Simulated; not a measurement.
Ge2W:

```
W Ge
1.0
    -1.66000    1.66000    4.09600
     1.66000   -1.66000    4.09600
     1.66000    1.66000   -4.09600
W Ge
1 2
Cartesian
  0.0000 0.0000 0.0000
  0.0000 0.0000 5.4616
  0.0000 0.0000 2.7304
```

```yaml
Program: an electronic-structure code
Task: single point
Functional: PBE
Potentials_or_basis: built-in PAW
Cutoff: "420 eV (not typed: the program's choice for these potentials)"
k_mesh: 11 × 11 × 11
Occupations: fermi-dirac, width 0.05 eV
Spin: no spin polarisation
```

On this cell: pressure 4.2 GPa; largest force 0.580 eV/Å; band gap on the k mesh none (metal or under the smearing width).

The same run follows on a disturbed copy (atoms moved at random, drawn with an rms of 0.05 Å):

```xyz
3
Lattice="-1.6600 1.6600 4.0960 1.6600 -1.6600 4.0960 1.6600 1.6600 -4.0960" Properties=species:S:1:pos:R:3 pbc="T T T"
W     0.0144    0.0423   -0.0242
Ge   -0.0135    0.0073    5.4369
Ge    0.0128   -0.0004    2.6902
```

Task: What does the disturbed cell give?

Result: The energy (extrapolated to zero smearing) moves by +6.4 meV/atom; pressure 4.3 GPa; largest force 0.790 eV/Å; band gap on the k mesh none (metal or under the smearing width).

Forces on the atoms (eV/Å):
```
W   -0.115 -0.292 -0.092
Ge   0.206  0.108 -0.671
Ge  -0.091  0.184  0.763
```

Stress tensor (GPa, compression positive):
```
 4.14  0.07 -0.05
 0.07  4.10  0.06
-0.05  0.06  4.57
```

Caveats: the cell's inner coordinates are idealised or old, which leaves forces on the atoms.

Timing: of two timed runs behind this (PBE single point; inputs of 3 atoms), the shorter took 2.8 s of wall time and the longer 39 s, on 2 threads of Arm Neoverse V2. Launch command: `dft run input.yaml --threads 2 --pin off --max-ram 5120MiB --backend cpu --events-out ev --progress --plain --runs-dir out`. The hosts were shared, and the program was a development build.
